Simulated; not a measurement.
**P vacancy in BP**

Aim: make a P vacancy in a supercell of 16 atoms of BP, relax it, in the charges +2, +1, 0, and find its formation energy, moment and surroundings.

Program: an electronic-structure code. Level of theory: DFT PBE, scalar-relativistic, plane waves, PAW. These are calculated values, not measurements.

3 further runs of the same task are left out: 3 set aside as unsound or not needed.

## (1) The structure to begin with

It takes space group P6_3mc (No. 186, hexagonal). Conventional cell: a = 3.200 Å, b = 3.200 Å, c = 5.306 Å, α = 90.00°, β = 90.00°, γ = 120.00°. Around B (site symmetry 3m) lie 4 P at 1.96 to 1.99 Å. Around P (site symmetry 3m) lie 4 B at 1.96 to 1.99 Å.

Structure file:

```cif
data_structure
_symmetry_space_group_name_H-M 'P 1'
_symmetry_Int_Tables_number 1
_cell_length_a 3.1997
_cell_length_b 3.1997
_cell_length_c 5.3056
_cell_angle_alpha 90.000
_cell_angle_beta 90.000
_cell_angle_gamma 120.000
_cell_volume 47.04
loop_
_atom_site_label
_atom_site_type_symbol
_atom_site_fract_x
_atom_site_fract_y
_atom_site_fract_z
_atom_site_occupancy
B1 B 0.66667 0.33333 0.50038 1
B2 B 0.33333 0.66667 0.00038 1
P1 P 0.66667 0.33333 0.87462 1
P2 P 0.33333 0.66667 0.37462 1
```

It goes back to an entry of the Materials Project, which need not be the stable form.

It is the result of an earlier relaxation at this level (volume 11.76 Å³/atom; gap on the mesh: 1.08 eV).

The host's static dielectric tensor, from an earlier linear-response run, has a mean of 9.21.

The perfect supercell (rows 0 0 -1; 0 -2 0; -2 0 0 in vectors of this cell) was computed beforehand with the same settings: E(σ→0) = -7289.3971 eV for 16 atoms, gap 1.08 eV on its own mesh.

## (2) The defect cell

The atom at (0.125, 0.333, 0.167) of the supercell is taken out. The other atoms start on their ideal sites. Its neighbours are 3 B at 1.96 Å, 1 B at 1.99 Å.

## (3) Relaxing the defect, charge 0

Contents of input.yaml:

```yaml
crystal:
  lattice:
    - [0.0, 0.0, -5.3056159633]
    - [3.1997435156, -5.5421183401, 0.0]
    - [-6.3994870311, -1.0e-10, 0.0]
  atoms:
    - { symbol: B, position: [0.499620885, 0.3333333333, 0.1666666667], spin: 0.25 }
    - { symbol: B, position: [0.499620885, 0.8333333333, 0.1666666667] }
    - { symbol: B, position: [0.499620885, 0.3333333333, 0.6666666667] }
    - { symbol: B, position: [0.499620885, 0.8333333333, 0.6666666667] }
    - { symbol: B, position: [0.999620885, 0.1666666667, 0.3333333333], spin: 0.25 }
    - { symbol: B, position: [0.999620885, 0.6666666667, 0.3333333333], spin: 0.25 }
    - { symbol: B, position: [0.999620885, 0.1666666667, 0.8333333333], spin: 0.25 }
    - { symbol: B, position: [0.999620885, 0.6666666667, 0.8333333333] }
    - { symbol: P, position: [0.125379115, 0.8333333333, 0.1666666667] }
    - { symbol: P, position: [0.125379115, 0.3333333333, 0.6666666667] }
    - { symbol: P, position: [0.125379115, 0.8333333333, 0.6666666667] }
    - { symbol: P, position: [0.625379115, 0.1666666667, 0.3333333333] }
    - { symbol: P, position: [0.625379115, 0.6666666667, 0.3333333333] }
    - { symbol: P, position: [0.625379115, 0.1666666667, 0.8333333333] }
    - { symbol: P, position: [0.625379115, 0.6666666667, 0.8333333333] }
  host:
    lattice:
      - [3.1997435155, 0.0, 0.0]
      - [-1.5998717578, 2.77105917, 0.0]
      - [0.0, 0.0, 5.3056159633]
    atoms:
      - { symbol: B, position: [0.6666666667, 0.3333333333, 0.500379115] }
      - { symbol: B, position: [0.3333333333, 0.6666666667, 0.000379115] }
      - { symbol: P, position: [0.6666666667, 0.3333333333, 0.874620885] }
      - { symbol: P, position: [0.3333333333, 0.6666666667, 0.374620885] }
basis:
  ecutwfc: 420
  xc_grid: 2
kpoints:
  mp_grid: { grid: [1, 1, 1], shift: [0.0, 0.0, 0.0] }
hamiltonian:
  xc: pbe
scf:
  occupations: { method: gaussian, width: 0.01 }
output:
  forces: true
  stress: false
  eigenvalues: true
  populations: true
  charged_corrections:
    defect_position: [0.12537912, 0.33333333, 0.16666667]
    epsilon: [[9.0331, 0.0, 0.0], [0.0, 9.0331, 0.0], [0.0, 0.0, 9.5572]]
magnetization:
  spin_polarized: true
relax:
  adjacent_minimum: "off"
  f_tol: 0.025
  max_steps: 45
```

Launch:

```console
$ dft run input.yaml --threads 4 --pin off --max-ram 8192MiB --backend cpu --events-out ev --progress --plain --runs-dir out
```

The program printed, cut to the lines that bear on the results:

```text
Warning: RAYON_NUM_THREADS=4 ignored (pool sized by the plan → 4); use --threads N
[...]
Pseudopotentials: kind: paw
Pseudopotential: B, paw, valence charge 3, recommended cutoff 420 eV (normal), B.paw
Pseudopotential: P, paw, valence charge 5, recommended cutoff 420 eV (normal), P.paw
Functional definition: PBE
[...]
Crystal: 15 atoms, lattice volume = 188.173 Å³
Basis set: ecut = 420 eV, 3689 PW (Γ), exchange–correlation on 72×90×90 points (8 copies of the dense FFT grid, shifted against one another)
Bands: 45, of which v1, the nominal top of the filled ones, is band 30 counted from 1 (29 counted from 0)
Symmetry: 6 space group operations
Space group: P3m1 (ITA 156), of the structure as read, at distance tolerance 5.7e-5 Å
[...]
relax step   1: F+E_penalty+E_count = -6533.03690605 eV  Δ(F+E_penalty+E_count) = +0.000e0 eV  max|allowed force component| = 1.668e0 eV/Å  Δτ_max = 0.0000 Å  (11 SCF iters, dr2 threshold 1.56e-5 eV, accepted)
[...]
relax step   2: F+E_penalty+E_count = -6533.64622160 eV  Δ(F+E_penalty+E_count) = -6.093e-1 eV  max|allowed force component| = 1.023e0 eV/Å  Δτ_max = 0.1092 Å  (6 SCF iters, dr2 threshold 1.00e-4 eV, accepted)
[...]
spin=Collinear: Resta preconditioning applied to the charge; magnetization (m = ρ↑ − ρ↓) channel mixes plain (no charge-response kernel on spin).
[...]
SCF iter   3: F=—  HF=-6533.979597 eV  |F-HF|=—  |Δ(HF+E_count)|=   2.43e-2  Δρ=5.42e-4 (↑5.42e-4 ↓4.80e-4)  dr2=1.04e-3  dr2_m=1.55e-4  M=1.000 μB ∫|m|=1.159 μB  β_m=0.67  ethr=2.05e-4  ⟨swp⟩=3.0  Hψ=141  notcnv=0  defer=20
```

## (4) The log goes on: P vacancy (site b), charge +0, atoms relaxed at the host's cell

Output, continued:

```text
SCF iter   4: F=—  HF=-6533.980309 eV  |F-HF|=—  |Δ(HF+E_count)|=   7.12e-4  Δρ=2.32e-4 (↑1.65e-4 ↓2.32e-4)  dr2=1.47e-4  dr2_m=3.69e-5  M=1.000 μB ∫|m|=1.158 μB  β_m=0.81  ethr=1.76e-6  ⟨swp⟩=2.5  Hψ=133  notcnv=0  defer=20
SCF iter   5: F=—  HF=-6533.980489 eV  |F-HF|=—  |Δ(HF+E_count)|=   1.80e-4  Δρ=6.67e-5 (↑6.67e-5 ↓5.32e-5)  dr2=1.47e-5  dr2_m=3.46e-6  M=1.000 μB ∫|m|=1.157 μB  β_m=0.90  ethr=2.49e-7  ⟨swp⟩=2.5  Hψ=131  notcnv=0  defer=20
iter 6 did not close the SCF: its close was put off for a magnetic moment that had not settled (scf_convergence_deferred on its scf_iter line)
SCF iter   6: F=-6533.980504 eV  HF=-6533.980505 eV  |F-HF|=3.11e-7  |Δ(HF+E_count)|=   1.56e-5  Δρ=1.90e-5 (↑1.29e-5 ↓1.90e-5)  dr2=1.86e-6  dr2_m=2.46e-7  M=1.000 μB ∫|m|=1.157 μB  β_m=0.93  ethr=2.49e-8  ⟨swp⟩=12.0  Hψ=489  notcnv=0
SCF iter   7: F=-6533.980505 eV  HF=-6533.980506 eV  |F-HF|=2.76e-8  |Δ(HF+E_count)|=   7.48e-7  Δρ=4.69e-6 (↑4.69e-6 ↓3.55e-6)  dr2=1.39e-7  dr2_m=9.35e-9  M=1.000 μB ∫|m|=1.156 μB  ethr=3.16e-9  ⟨swp⟩=2.5  Hψ=292  notcnv=0
SCF 3 converged in 7 iterations: F = -6533.980505 eV  dr2 = 1.39e-7
relax step   3: F+E_penalty+E_count = -6533.98050548 eV  Δ(F+E_penalty+E_count) = -3.343e-1 eV  max|allowed force component| = 4.634e-1 eV/Å  Δτ_max = 0.1202 Å  (7 SCF iters, dr2 threshold 6.54e-5 eV, accepted)
[... from here on, the SCF cycles and remarks between the steps are left out ...]
relax step   4: F+E_penalty+E_count = -6534.09351160 eV  Δ(F+E_penalty+E_count) = -1.130e-1 eV  max|allowed force component| = 2.164e-1 eV/Å  Δτ_max = 0.1379 Å  (6 SCF iters, dr2 threshold 4.40e-5 eV, accepted)
relax step   5: F+E_penalty+E_count = -6534.11328667 eV  Δ(F+E_penalty+E_count) = -1.978e-2 eV  max|allowed force component| = 2.258e-1 eV/Å  Δτ_max = 0.0226 Å  (5 SCF iters, dr2 threshold 9.61e-6 eV, accepted)
relax step   6: F+E_penalty+E_count = -6534.26550690 eV  Δ(F+E_penalty+E_count) = -1.522e-1 eV  max|allowed force component| = 2.896e-1 eV/Å  Δτ_max = 0.1951 Å  (7 SCF iters, dr2 threshold 1.11e-5 eV, accepted)
relax step   7: F+E_penalty+E_count = -6534.35288743 eV  Δ(F+E_penalty+E_count) = -8.738e-2 eV  max|allowed force component| = 3.670e-1 eV/Å  Δτ_max = 0.1951 Å  (7 SCF iters, dr2 threshold 8.39e-5 eV, accepted)
relax step   8: F+E_penalty+E_count = -6534.36894862 eV  Δ(F+E_penalty+E_count) = -1.606e-2 eV  max|allowed force component| = 1.754e-1 eV/Å  Δτ_max = 0.0712 Å  (6 SCF iters, dr2 threshold 1.00e-4 eV, accepted)
relax step   9: F+E_penalty+E_count = -6534.37736801 eV  Δ(F+E_penalty+E_count) = -8.419e-3 eV  max|allowed force component| = 1.681e-1 eV/Å  Δτ_max = 0.0598 Å  (6 SCF iters, dr2 threshold 7.02e-6 eV, accepted)
relax step  10: F+E_penalty+E_count = -6534.37938214 eV  Δ(F+E_penalty+E_count) = -2.014e-3 eV  max|allowed force component| = 1.016e-1 eV/Å  Δτ_max = 0.0393 Å  (6 SCF iters, dr2 threshold 6.46e-6 eV, accepted)
relax step  11: F+E_penalty+E_count = -6534.38087954 eV  Δ(F+E_penalty+E_count) = -1.497e-3 eV  max|allowed force component| = 2.333e-2 eV/Å  Δτ_max = 0.0156 Å  (6 SCF iters, dr2 threshold 3.77e-6 eV, accepted)
iter 1 solved again at ethr=5.07e-11 eV; its pass at ethr=3.10e-3 eV (dr2=2.99e-8 eV) is discarded
SCF iter   1: F=—  HF=-6534.380880 eV  |F-HF|=—  |Δ(HF+E_count)|=         —  Δρ=1.71e-6 (↑1.71e-6 ↓1.57e-6)  dr2=2.99e-8  dr2_m=5.76e-10  M=1.000 μB ∫|m|=1.146 μB  β_m=0.30  ethr=5.07e-11  ⟨swp⟩=1.0  Hψ=228  notcnv=0
preconditioner: auto → Resta (q_TF=auto, 2.249 Å⁻¹)  ε∞=5.0  [insulator: Δε(μ)=0.416 eV  Ē_g=10.375 eV  σ=0.010 eV  W_gap=1.00  n_scr=26 (ndim 8)  ℏωp=20.8 eV  f_vac=0.020  D(μ)=0.00/eV (n_scr^D=0)  ε∞_Penn≈5.0]
spin=Collinear: Resta preconditioning applied to the charge; magnetization (m = ρ↑ − ρ↓) channel mixes plain (no charge-response kernel on spin).
iter 2 did not close the SCF: its close was put off for a magnetic moment that had not settled (scf_convergence_deferred on its scf_iter line)
SCF iter   2: F=-6534.380880 eV  HF=-6534.380880 eV  |F-HF|=1.26e-8  |Δ(HF+E_count)|=   5.27e-9  Δρ=1.28e-6 (↑1.28e-6 ↓1.17e-6)  dr2=1.85e-8  dr2_m=3.83e-10  M=1.000 μB ∫|m|=1.146 μB  β_m=0.65  ethr=5.07e-11  ⟨swp⟩=3.0  Hψ=168  notcnv=0
SCF iter   3: F=-6534.380880 eV  HF=-6534.380880 eV  |F-HF|=2.25e-9  |Δ(HF+E_count)|=   1.47e-8  Δρ=3.94e-7 (↑3.94e-7 ↓3.23e-7)  dr2=2.48e-9  dr2_m=2.24e-11  M=1.000 μB ∫|m|=1.146 μB  ethr=3.13e-11  ⟨swp⟩=2.0  Hψ=264  notcnv=0
SCF 12 converged in 3 iterations: F = -6534.380880 eV  dr2 = 2.48e-9
relax step  12: F+E_penalty+E_count = -6534.38087954 eV  Δ(F+E_penalty+E_count) = -8.346e-9 eV  max|allowed force component| = 2.330e-2 eV/Å  Δτ_max = 0.0000 Å  (3 SCF iters, accepted)
SCF converged after 3 iterations
Magnetization: 1.0000 μB (30.0000 up, 29.0000 down)
Absolute magnetization: 1.1492 μB (∫|ρ↑−ρ↓|, with the PAW one-centre terms)
Spin contamination: 0.0039 ħ² per cell (⟨S²⟩ above its minimum at these occupations)
Per-site moments (μB) at R_I (Å): [(0.10990156740796134, 0.7604568559205089), (0.030267201623294777, 0.7912040109666589), (0.030267201623294843, 0.7912040109666593), (0.03026720162329481, 0.7912040109666588), (0.04062409046594095, 0.7669093095382838), (0.040624090465940836, 0.766909309538284), (0.04062409046594096, 0.7669093095382842), (0.07256502828624738, 0.7981317425824628), (0.005404256355301259, 0.7669093095382841), (0.005404256355301292, 0.7669093095382838), (0.005404256355301264, 0.766909309538284), (-0.00255890856015331, 0.7604568559205089), (-0.00255890856015332, 0.7604568559205089), (-0.0025589085601533117, 0.7604568559205093), (0.015882445947197177, 0.7912040109666588)]
Free energy (F): -6534.380880 eV
Harris-Foulkes:  -6534.380880 eV  (|F-HF|=2.25e-9)
Internal energy: -6534.380880 eV  (E = F + TS)
E sigma→0 (E₀):  -6534.380880 eV
Fermi energy:    8.064357 eV
--- Per-component energies (eV) ---
  E_band       = 88.715627
  E_kinetic    = 918.025890
  E_local      = -891.377848  (includes V_loc(G=0)·N_el)
  E_nonlocal   = 324.170622
  E_hartree    = 277.669470
  E_xc         = -697.245709
  E_vxc        = -742.938896  (∫ρ·V_xc dr)
  E_paw        = -4614.766005  (= ΣΔE_a)
  E_vpaw       = -74.502282  (= ΣTr[D̂ρ^β])
  E_aug_tail   = -0.000002  (compensation charges beyond the density's cutoff)
  E_ewald      = -1850.857297
  E_smearing   = -0.000000  (= −TS)
  E_closure    = 0.000000  (closes the sum)
  Σ components = -6534.380880   (vs F -6534.380880, Δ=0.00e0)
--- Forces (eV/Å), atoms counted from 1 ---
  atom   1  B     -0.00000000    -0.00000000     0.00179608
  atom   2  B      0.00721040     0.00416292    -0.00067472
  atom   3  B      0.00000000    -0.00832585    -0.00067472
  atom   4  B     -0.00721040     0.00416292    -0.00067472
  atom   5  B      0.00011797    -0.00006811     0.00908364
  atom   6  B     -0.00000000     0.00013622     0.00908364
  atom   7  B     -0.00011797    -0.00006811     0.00908364
  atom   8  B      0.00000000     0.00000000    -0.02329987
  atom   9  P     -0.00640023    -0.00369517    -0.00226209
  atom  10  P     -0.00000000     0.00739035    -0.00226209
  atom  11  P      0.00640023    -0.00369517    -0.00226209
  atom  12  P      0.00046487    -0.00026839    -0.00646779
  atom  13  P     -0.00000000     0.00053679    -0.00646779
  atom  14  P     -0.00046487    -0.00026839    -0.00646779
  atom  15  P     -0.00000000    -0.00000000     0.02247151
  max |Σ_I F_I| component: 4.82e-6 eV/Å
--- Band table (eV) ---
  k-point 0 ↑: bands = ["-7.6480", "-4.8525", "-4.6337", "-4.6337", "-4.3517", "-2.9436", "-2.9436", "-1.7645", "-1.0701", "-0.3387", "-0.3387", "-0.1621", "1.5936", "1.5936", "2.2608", "2.2608", "2.3873", "3.8118", "3.8118", "4.3410", "4.7016", "4.8469", "4.8469", "5.1688", "5.1688", "6.9928", "6.9928", "7.0781", "7.1263", "7.8563", "9.7077", "9.7077", "10.2947", "11.2279", "11.2279", "11.3879", "12.0158", "12.2800", "12.2800", "12.8333", "12.9800", "12.9800", "12.9815", "13.7093", "13.7093"]
  k-point 0 ↓: bands = ["-7.5754", "-4.7736", "-4.5906", "-4.5906", "-4.2623", "-2.9114", "-2.9114", "-1.6179", "-0.9646", "-0.2859", "-0.2859", "-0.0002", "1.6835", "1.6835", "2.3032", "2.3032", "2.5384", "3.8551", "3.8551", "4.3652", "4.8432", "4.9382", "4.9382", "5.2236", "5.2236", "7.0387", "7.0387", "7.0871", "7.4076", "8.2724", "9.7599", "9.7599", "10.4083", "11.3028", "11.3028", "11.5312", "12.1507", "12.3715", "12.3715", "13.0055", "13.0111", "13.0111", "13.0307", "13.8121", "13.8121"]
--- Relaxed structure (12 steps of the walk, 12 accepted, 0 SCFs on fresh bases) ---
  F+E_penalty+E_count = -6534.38087954 eV   max|allowed force component| = 2.330e-2 eV/Å
  atoms:
    - { symbol: B, position: [0.6051181558409663, 0.33333333333333337, 0.16666666666666669] }
    - { symbol: B, position: [0.502986960505336, 0.8320680267209537, 0.1641360534419078] }
    - { symbol: B, position: [0.502986960505336, 0.33586394655809215, 0.6679319732790461] }
    - { symbol: B, position: [0.502986960505336, 0.8320680267209537, 0.6679319732790461] }
    - { symbol: B, position: [0.9750042684448126, 0.10546805720368108, 0.394531942796319] }
    - { symbol: B, position: [0.9750042684448128, 0.7890638855926376, 0.3945319427963188] }
    - { symbol: B, position: [0.9750042684448128, 0.10546805720368106, 0.7109361144073622] }
    - { symbol: B, position: [0.9837288872353542, 0.6666666666666666, 0.8333333333333334] }
    - { symbol: P, position: [0.12767194011181915, 0.8270535913563883, 0.1541071827127765] }
    - { symbol: P, position: [0.12767194011181915, 0.34589281728722365, 0.6729464086436117] }
    - { symbol: P, position: [0.12767194011181915, 0.8270535913563882, 0.6729464086436119] }
    - { symbol: P, position: [0.6198464833792562, 0.16716267698976467, 0.3328373230102353] }
    - { symbol: P, position: [0.6198464833792562, 0.6656746460204707, 0.33283732301023533] }
    - { symbol: P, position: [0.6198464833792562, 0.1671626769897647, 0.8343253539795292] }
    - { symbol: P, position: [0.6092448846000078, 0.6666666666666666, 0.8333333333333334] }
--- Löwdin populations: 15 sites ---
  site symbol       q [e]    m [muB]
     0      B      3.7184     0.3699
     1      B      3.6911     0.0636
     2      B      3.6911     0.0636
     3      B      3.6911     0.0636
     4      B      3.4961     0.1008
     5      B      3.4961     0.1008
     6      B      3.4961     0.1008
     7      B      3.7721     0.1229
     8      P      4.1875    -0.0028
     9      P      4.1875    -0.0028
    10      P      4.1875    -0.0028
    11      P      4.1999    -0.0219
    12      P      4.1999    -0.0219
    13      P      4.1999    -0.0219
    14      P      4.1066     0.0200
  spilling = 0.011507 (of n_electrons = 59.000000)
```

It took 22 s on 4 threads of AMD EPYC 7R43 (Zen 3), shared host; peak memory 0.42 GiB.

Step by step:

| step | energy from step 1 (eV/cell) | largest force component (eV/Å) |
| --- | --- | --- |
| 1 | 0.0000 | 1.6683 |
| 2 | -0.6093 | 1.0233 |
| 3 | -0.9436 | 0.4634 |
| 4 | -1.0566 | 0.2164 |
| 5 | -1.0764 | 0.2258 |
| 6 | -1.2286 | 0.2896 |
| 7 | -1.3160 | 0.3670 |
| 8 | -1.3320 | 0.1754 |
| 9 | -1.3405 | 0.1681 |
| 10 | -1.3425 | 0.1016 |
| 11 | -1.3440 | 0.0233 |
| 12 | -1.3440 | 0.0233 |

Step 1 is the start. Step 12 solves the same geometry again.

The largest move, 0.69 Å, is shared by several atoms, B5 among them.

Total moment 1.00 μB. The largest moments inside atomic spheres (μB): B1 (0.11), B8 (0.07).

(Part 1 of 4 ends here.)
